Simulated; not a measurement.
**FGaH₂Zn: one molecule under many settings**

Aim: run FGaH₂Zn under a spread of inputs, and see what each costs and gives.

Method: the settings change from run to run; program: unnamed code, Gaussian basis.

## (1) The relaxed structure

The geometry comes from an earlier relaxation with PBE0-D4 in a triple-zeta def2 set; it is a stationary point.

SMILES `[F][GaH][ZnH]`, 5 atoms, charge 0, spin multiplicity 1.

Atoms are counted from 1 here; the program's logs count them from 0.

Bond lengths: F1–Ga2 1.776 Å, Ga2–Zn3 2.449 Å, Ga2–H4 1.577 Å, Zn3–H5 1.560 Å. Angles: F1–Ga2–Zn3 112.0°, F1–Ga2–H4 110.0°, Zn3–Ga2–H4 138.0°, Ga2–Zn3–H5 179.4°.

## (2) PBE/6-31G*

Set apart from the defaults: high accuracy.

Input file in.yaml:

```yaml
crystal:
  periodic: [false, false, false]
  atoms:
    - {symbol: F, position_ang: [-2.184198, -0.203854, 0.067263]}
    - {symbol: Ga, position_ang: [-0.505705, -0.784339, 0.094299]}
    - {symbol: Zn, position_ang: [1.103598, 1.044828, -0.159009]}
    - {symbol: H, position_ang: [-0.480181, -2.350222, 0.277298]}
    - {symbol: H, position_ang: [2.116386, 2.219787, -0.321251]}
basis:
  gaussian: {orbitals: "6-31G*"}
hamiltonian: {xc: {name: PBE}}
accuracy: high
```

Command:

```sh
$ dft run in.yaml --threads 2 --pin off --events-out ev --progress --plain --max-ram 4352MiB
```

Output:

```text
Functional definition: PBE
  name "PBE"
  cite "Perdew, Burke & Ernzerhof, Phys. Rev. Lett. 77, 3865 (1996) doi:10.1103/PhysRevLett.77.3865"
  parent pbe
  parameter kappa = 0.804
  parameter beta = 0.06672455060314922
  exchange = pbe_x(kappa = kappa, mu = beta*pi^2/3)
  correlation = pbe_c(beta = beta)
1646 factors; integrals over basis functions are off by at most 4.0e-9 eV
mean field evaluation 1: about -103508.3396 eV, gradient 6.0e1 eV
mean field evaluation 2: about -103353.6180 eV, gradient 2.4e2 eV
mean field evaluation 4: about -103512.9333 eV, gradient 1.4e1 eV
mean field evaluation 8: about -103513.1978 eV, gradient 1.3e-1 eV
mean field evaluation 16: about -103513.1889 eV, gradient 2.9e-5 eV
mean field -103513.18889298 eV, -3804.0395280576 hartree, gradient 6.0e-8 eV, S^2 0.000000; 0 other end points of the search recorded, 0 dependent functions left out
reference -103513.18889726 eV, -3804.0395282148 hartree; 36, 36 occupied and 54, 54 virtual orbitals, 1646 factors
Total energy: -103513.18889726 eV, -3804.0395282148 hartree
```

It took 3.3 s on 2 threads of Arm Neoverse V2, shared host.

## (3) B2PLYP/ANO-RCC-VTZP

This run has a point charge of 2.00 e beside it.

in.yaml, as its differences from that of step 2:

```diff
@@ -9,4 +9,4 @@
 basis:
-  gaussian: {orbitals: "6-31G*"}
-hamiltonian: {xc: {name: PBE}}
-accuracy: high
+  gaussian: {orbitals: ANO-RCC-VTZP, point_charges: [{charge: 2.00, position_ang: [5.500, 0.429, 0.281]}]}
+hamiltonian: {xc: {name: B2PLYP}}
+output: {forces: true}
```

Same command.

Output:

```text
Functional definition: B2PLYP
  name "B2PLYP"
  cite "Grimme, J. Chem. Phys. 124, 034108 (2006) doi:10.1063/1.2148954"
  cite "Becke, Phys. Rev. A 38, 3098 (1988) doi:10.1103/PhysRevA.38.3098"
  cite "Lee, Yang & Parr, Phys. Rev. B 37, 785 (1988) doi:10.1103/PhysRevB.37.785"
  parameter a = 0.53
  parameter c = 0.27
  exchange = (1 - a)*b88_x + a*exact_x
  correlation = (1 - c)*lyp_c + c*(mp2_os + mp2_ss)
1042 factors; integrals over basis functions are off by at most 1.2e-3 eV
mean field evaluation 1: about -104487.9140 eV, gradient 4.3e1 eV
mean field evaluation 2: about -104488.0121 eV, gradient 4.3e1 eV
mean field evaluation 4: about -104490.8804 eV, gradient 3.2e0 eV
mean field evaluation 8: about -104490.9106 eV, gradient 7.1e-1 eV
mean field evaluation 16: about -104490.9111 eV, gradient 3.9e-4 eV
mean field -104490.91105738 eV, -3839.9701548754 hartree, gradient 2.5e-6 eV, S^2 0.000000; 0 other end points of the search recorded, 0 dependent functions left out
15 core orbitals not correlated, not the lowest: weight in the atoms' cores, before any rotation towards them, 1.000 or more for the frozen orbitals, at most 0.000 for the correlated occupied ones
reference -104490.91124500 eV, -3839.9701617701 hartree; 21, 21 occupied and 124, 124 virtual orbitals, 1042 factors
second order -51.01169126 eV of doubles, -0.00000000 eV of singles
the calculation of the forces begins
Total energy: -104504.68440164 eV, -3840.4763159409 hartree
Relativity: scalar
Atom 0 at    -2.184198    -0.203854     0.067263 Å, force     0.726041     0.015402    -0.015317 eV/Å
Atom 1 at    -0.505705    -0.784339     0.094299 Å, force    -0.745871    -0.432215     0.055064 eV/Å
Atom 2 at     1.103598     1.044828    -0.159009 Å, force    -0.571393    -0.130906    -0.004462 eV/Å
Atom 3 at    -0.480181    -2.350222     0.277298 Å, force     0.199325     0.550833    -0.063996 eV/Å
Atom 4 at     2.116386     2.219787    -0.321251 Å, force     0.664851    -0.287100     0.104912 eV/Å
Dipole moment:    -0.134389    -0.233181    -0.021684 e Å
```

Wall time 25 s (2 threads of Arm Neoverse V2, shared host); peak memory 0.58 GiB.

Largest force 0.864 eV/Å, dipole 1.30 D.

## (4) wB97/def2-SVP

in.yaml, as its differences from that of step 3:

```diff
@@ -9,4 +9,4 @@
 basis:
-  gaussian: {orbitals: ANO-RCC-VTZP, point_charges: [{charge: 2.00, position_ang: [5.500, 0.429, 0.281]}]}
-hamiltonian: {xc: {name: B2PLYP}}
+  gaussian: {orbitals: def2-SVP}
+hamiltonian: {xc: {name: wB97}}
 output: {forces: true}
```

Launched as before.

Output:

```text
Functional definition: wB97
  name "wB97"
  cite "Chai & Head-Gordon, J. Chem. Phys. 128, 084106 (2008) doi:10.1063/1.2834918"
  cite "Becke, J. Chem. Phys. 107, 8554 (1997) doi:10.1063/1.475007"
  parameter omega = 0.4/bohr
  parameter cx1 = 1.13116
  parameter cx2 = -2.74915
  parameter cx3 = 12.0900
  parameter cx4 = -5.71642
  parameter css1 = -2.55352
  parameter css2 = 11.8926
  parameter css3 = -26.9452
  parameter css4 = 17.0927
  parameter cos1 = 3.99051
  parameter cos2 = -17.0066
  parameter cos3 = 1.07292
  parameter cos4 = 8.88211
  # The coefficients of nought are those of the uniform gas.
  exchange = spin_sum(e_x_unif_sr(omega)*poly(b97_u_x, 1, cx1, cx2, cx3, cx4)) + exact_x_lr(omega)
  correlation = spin_sum(e_c_pw_same_spin*poly(b97_u_same, 1, css1, css2, css3, css4))
      + integral(e_c_pw_opposite_spin*poly(b97_u_opposite, 1, cos1, cos2, cos3, cos4))
977 factors; their error is unknown
224 factors; integrals over basis functions are off by at most 1.2e-4 eV
mean field evaluation 1: about -103536.0168 eV, gradient 4.6e1 eV
mean field evaluation 2: about -103534.3829 eV, gradient 6.2e1 eV
mean field evaluation 4: about -103539.7138 eV, gradient 2.8e0 eV
mean field evaluation 8: about -103539.7262 eV, gradient 5.5e-2 eV
mean field evaluation 16: about -103539.6739 eV, gradient 4.7e-5 eV
mean field -103539.67392520 eV, -3805.0128350394 hartree, gradient 4.7e-5 eV, S^2 0.000000; 0 other end points of the search recorded, 0 dependent functions left out
the calculation of the forces begins
reference -103539.67391266 eV, -3805.0128345785 hartree; 36, 36 occupied and 51, 51 virtual orbitals, 977 factors
Total energy: -103539.67391266 eV, -3805.0128345785 hartree
Atom 0 at    -2.184198    -0.203854     0.067263 Å, force     0.074686    -0.054504     0.004423 eV/Å
Atom 1 at    -0.505705    -0.784339     0.094299 Å, force     0.109304     0.198458    -0.025348 eV/Å
Atom 2 at     1.103598     1.044828    -0.159009 Å, force    -0.101506    -0.156431     0.020552 eV/Å
Atom 3 at    -0.480181    -2.350222     0.277298 Å, force     0.008082     0.115349    -0.013933 eV/Å
Atom 4 at     2.116386     2.219787    -0.321251 Å, force    -0.090566    -0.102871     0.014306 eV/Å
Dipole moment:     0.508333    -0.020734    -0.010018 e Å
```

Wall time 3.3 s (2 threads of Arm Neoverse V2, shared host).

Largest force 0.228 eV/Å, dipole 2.44 D.

## (5) r2SCAN0/cc-pVDZ

This run has multiplicity 3, atoms shaken by 0.08 Å.

Input file in.yaml:

```yaml
crystal:
  periodic: [false, false, false]
  atoms:
    - {symbol: F, position_ang: [-2.200645, -0.190410, 0.191414]}
    - {symbol: Ga, position_ang: [-0.573901, -0.838851, 0.062684]}
    - {symbol: Zn, position_ang: [1.134837, 0.905040, -0.122402]}
    - {symbol: H, position_ang: [-0.565794, -2.435511, 0.301448]}
    - {symbol: H, position_ang: [2.092147, 2.281535, -0.242158]}
basis:
  gaussian: {orbitals: cc-pVDZ}
magnetization: {spin_polarized: true, initial_magnetization: 2}
hamiltonian: {xc: {name: r2SCAN0}}
output: {forces: true}
```

Launched as before.

Output:

```text
Functional definition: r2SCAN0
  name "r2SCAN0"
  cite "Bursch, Neugebauer, Ehlert & Grimme, J. Chem. Phys. 156, 134105 (2022) doi:10.1063/5.0086040"
  cite "Furness, Kaplan, Ning, Perdew & Sun, J. Phys. Chem. Lett. 11, 8208 (2020) doi:10.1021/acs.jpclett.0c02405"
  cite "Furness, Kaplan, Ning, Perdew & Sun, J. Phys. Chem. Lett. 11, 9248 (2020) doi:10.1021/acs.jpclett.0c03077"
  parent r2scan
  parameter a = 0.25
  parameter k0 = 0.174
  parameter k1 = 0.065
  parameter a1 = 4.9479
  exchange = (1 - a)*r2scan_x(k0 = k0, k1 = k1, a1 = a1) + a*exact_x
  correlation = r2scan_c
1018 factors; integrals over basis functions are off by at most 1.0e-3 eV
mean field evaluation 1: about -103538.1364 eV, gradient 2.9e1 eV
mean field evaluation 2: about -103515.2611 eV, gradient 8.3e1 eV
mean field evaluation 4: about -103541.0616 eV, gradient 6.2e0 eV
mean field evaluation 8: about -103541.2226 eV, gradient 3.9e-1 eV
mean field evaluation 16: about -103541.2251 eV, gradient 1.3e-3 eV
mean field -103541.22509962 eV, -3805.0698396478 hartree, gradient 3.5e-5 eV, S^2 2.015115; 2 other end points of the search recorded, 0 dependent functions left out
the calculation of the forces begins
reference -103541.22511568 eV, -3805.0698402382 hartree; 37, 35 occupied and 57, 59 virtual orbitals, 1018 factors
Total energy: -103541.22511568 eV, -3805.0698402382 hartree
Atom 0 at    -2.200645    -0.190410     0.191414 Å, force    -0.214314     0.436406     0.033131 eV/Å
Atom 1 at    -0.573901    -0.838851     0.062684 Å, force    -0.153436    -0.957301    -0.110696 eV/Å
Atom 2 at     1.134837     0.905040    -0.122402 Å, force     0.602914     0.936506     0.173958 eV/Å
Atom 3 at    -0.565794    -2.435511     0.301448 Å, force     0.465500     0.677000    -0.074941 eV/Å
Atom 4 at     2.092147     2.281535    -0.242158 Å, force    -0.700665    -1.092611    -0.021452 eV/Å
Dipole moment:     0.614093    -0.060828    -0.065850 e Å
```

Wall time 12 s (2 threads of Arm Neoverse V2, shared host).

Largest force 1.298 eV/Å, dipole 2.98 D, ⟨S²⟩ 2.015.

## (6) MP2/aug-cc-pVDZ

Set apart from the defaults: correlated electrons set to outside_noble_gas, the search for lower states set to light.

Input file in.yaml:

```yaml
crystal:
  periodic: [false, false, false]
  atoms:
    - {symbol: F, position_ang: [-2.184198, -0.203854, 0.067263]}
    - {symbol: Ga, position_ang: [-0.505705, -0.784339, 0.094299]}
    - {symbol: Zn, position_ang: [1.103598, 1.044828, -0.159009]}
    - {symbol: H, position_ang: [-0.480181, -2.350222, 0.277298]}
    - {symbol: H, position_ang: [2.116386, 2.219787, -0.321251]}
basis:
  gaussian: {orbitals: aug-cc-pVDZ}
hamiltonian: {xc: {name: HF}}
correlation: {method: mp2, electrons: outside_noble_gas}
scf: {lower_state_search: light}
output: {forces: true}
```

Launched as before.

Output:

```text
Functional definition: HF
  name "HF"
  cite "Fock, Z. Phys. 61, 126 (1930) doi:10.1007/BF01340294"
  parent pbe
  exchange = exact_x
  correlation = 0
1406 factors; integrals over basis functions are off by at most 1.3e-3 eV
mean field evaluation 1: about -103446.9255 eV, gradient 3.4e1 eV
mean field evaluation 2: about -103446.9339 eV, gradient 3.4e1 eV
mean field evaluation 4: about -103449.6334 eV, gradient 2.9e0 eV
mean field evaluation 8: about -103449.6750 eV, gradient 8.3e-2 eV
mean field -103449.67506991 eV, -3801.7054381111 hartree, gradient 2.0e-6 eV, S^2 0.000000; 0 other end points of the search recorded, 0 dependent functions left out
24 core orbitals not correlated, not the lowest: weight in the atoms' cores, before any rotation towards them, 0.971 or more for the frozen orbitals, at most 0.037 for the correlated occupied ones
reference -103449.67506991 eV, -3801.7054381111 hartree; 12, 12 occupied and 100, 100 virtual orbitals, 1406 factors
second order -20.48307403 eV of doubles, -0.00000000 eV of singles
the calculation of the forces begins
Total energy: -103470.15814394 eV, -3802.4581771978 hartree
Atom 0 at    -2.184198    -0.203854     0.067263 Å, force    -0.624366     0.230834    -0.011943 eV/Å
Atom 1 at    -0.505705    -0.784339     0.094299 Å, force     0.522477    -0.114473     0.001152 eV/Å
Atom 2 at     1.103598     1.044828    -0.159009 Å, force     0.220708     0.197188    -0.028686 eV/Å
Atom 3 at    -0.480181    -2.350222     0.277298 Å, force     0.061366    -0.114058     0.011675 eV/Å
Atom 4 at     2.116386     2.219787    -0.321251 Å, force    -0.180185    -0.199492     0.027802 eV/Å
Dipole moment:     0.514398    -0.079650    -0.003277 e Å
```

Run time: 7 s. Hardware: 2 threads of Arm Neoverse V2, shared host; peak memory 0.48 GiB.

Largest force 0.666 eV/Å, dipole 2.50 D.

(Part 1 of 2 ends here.)
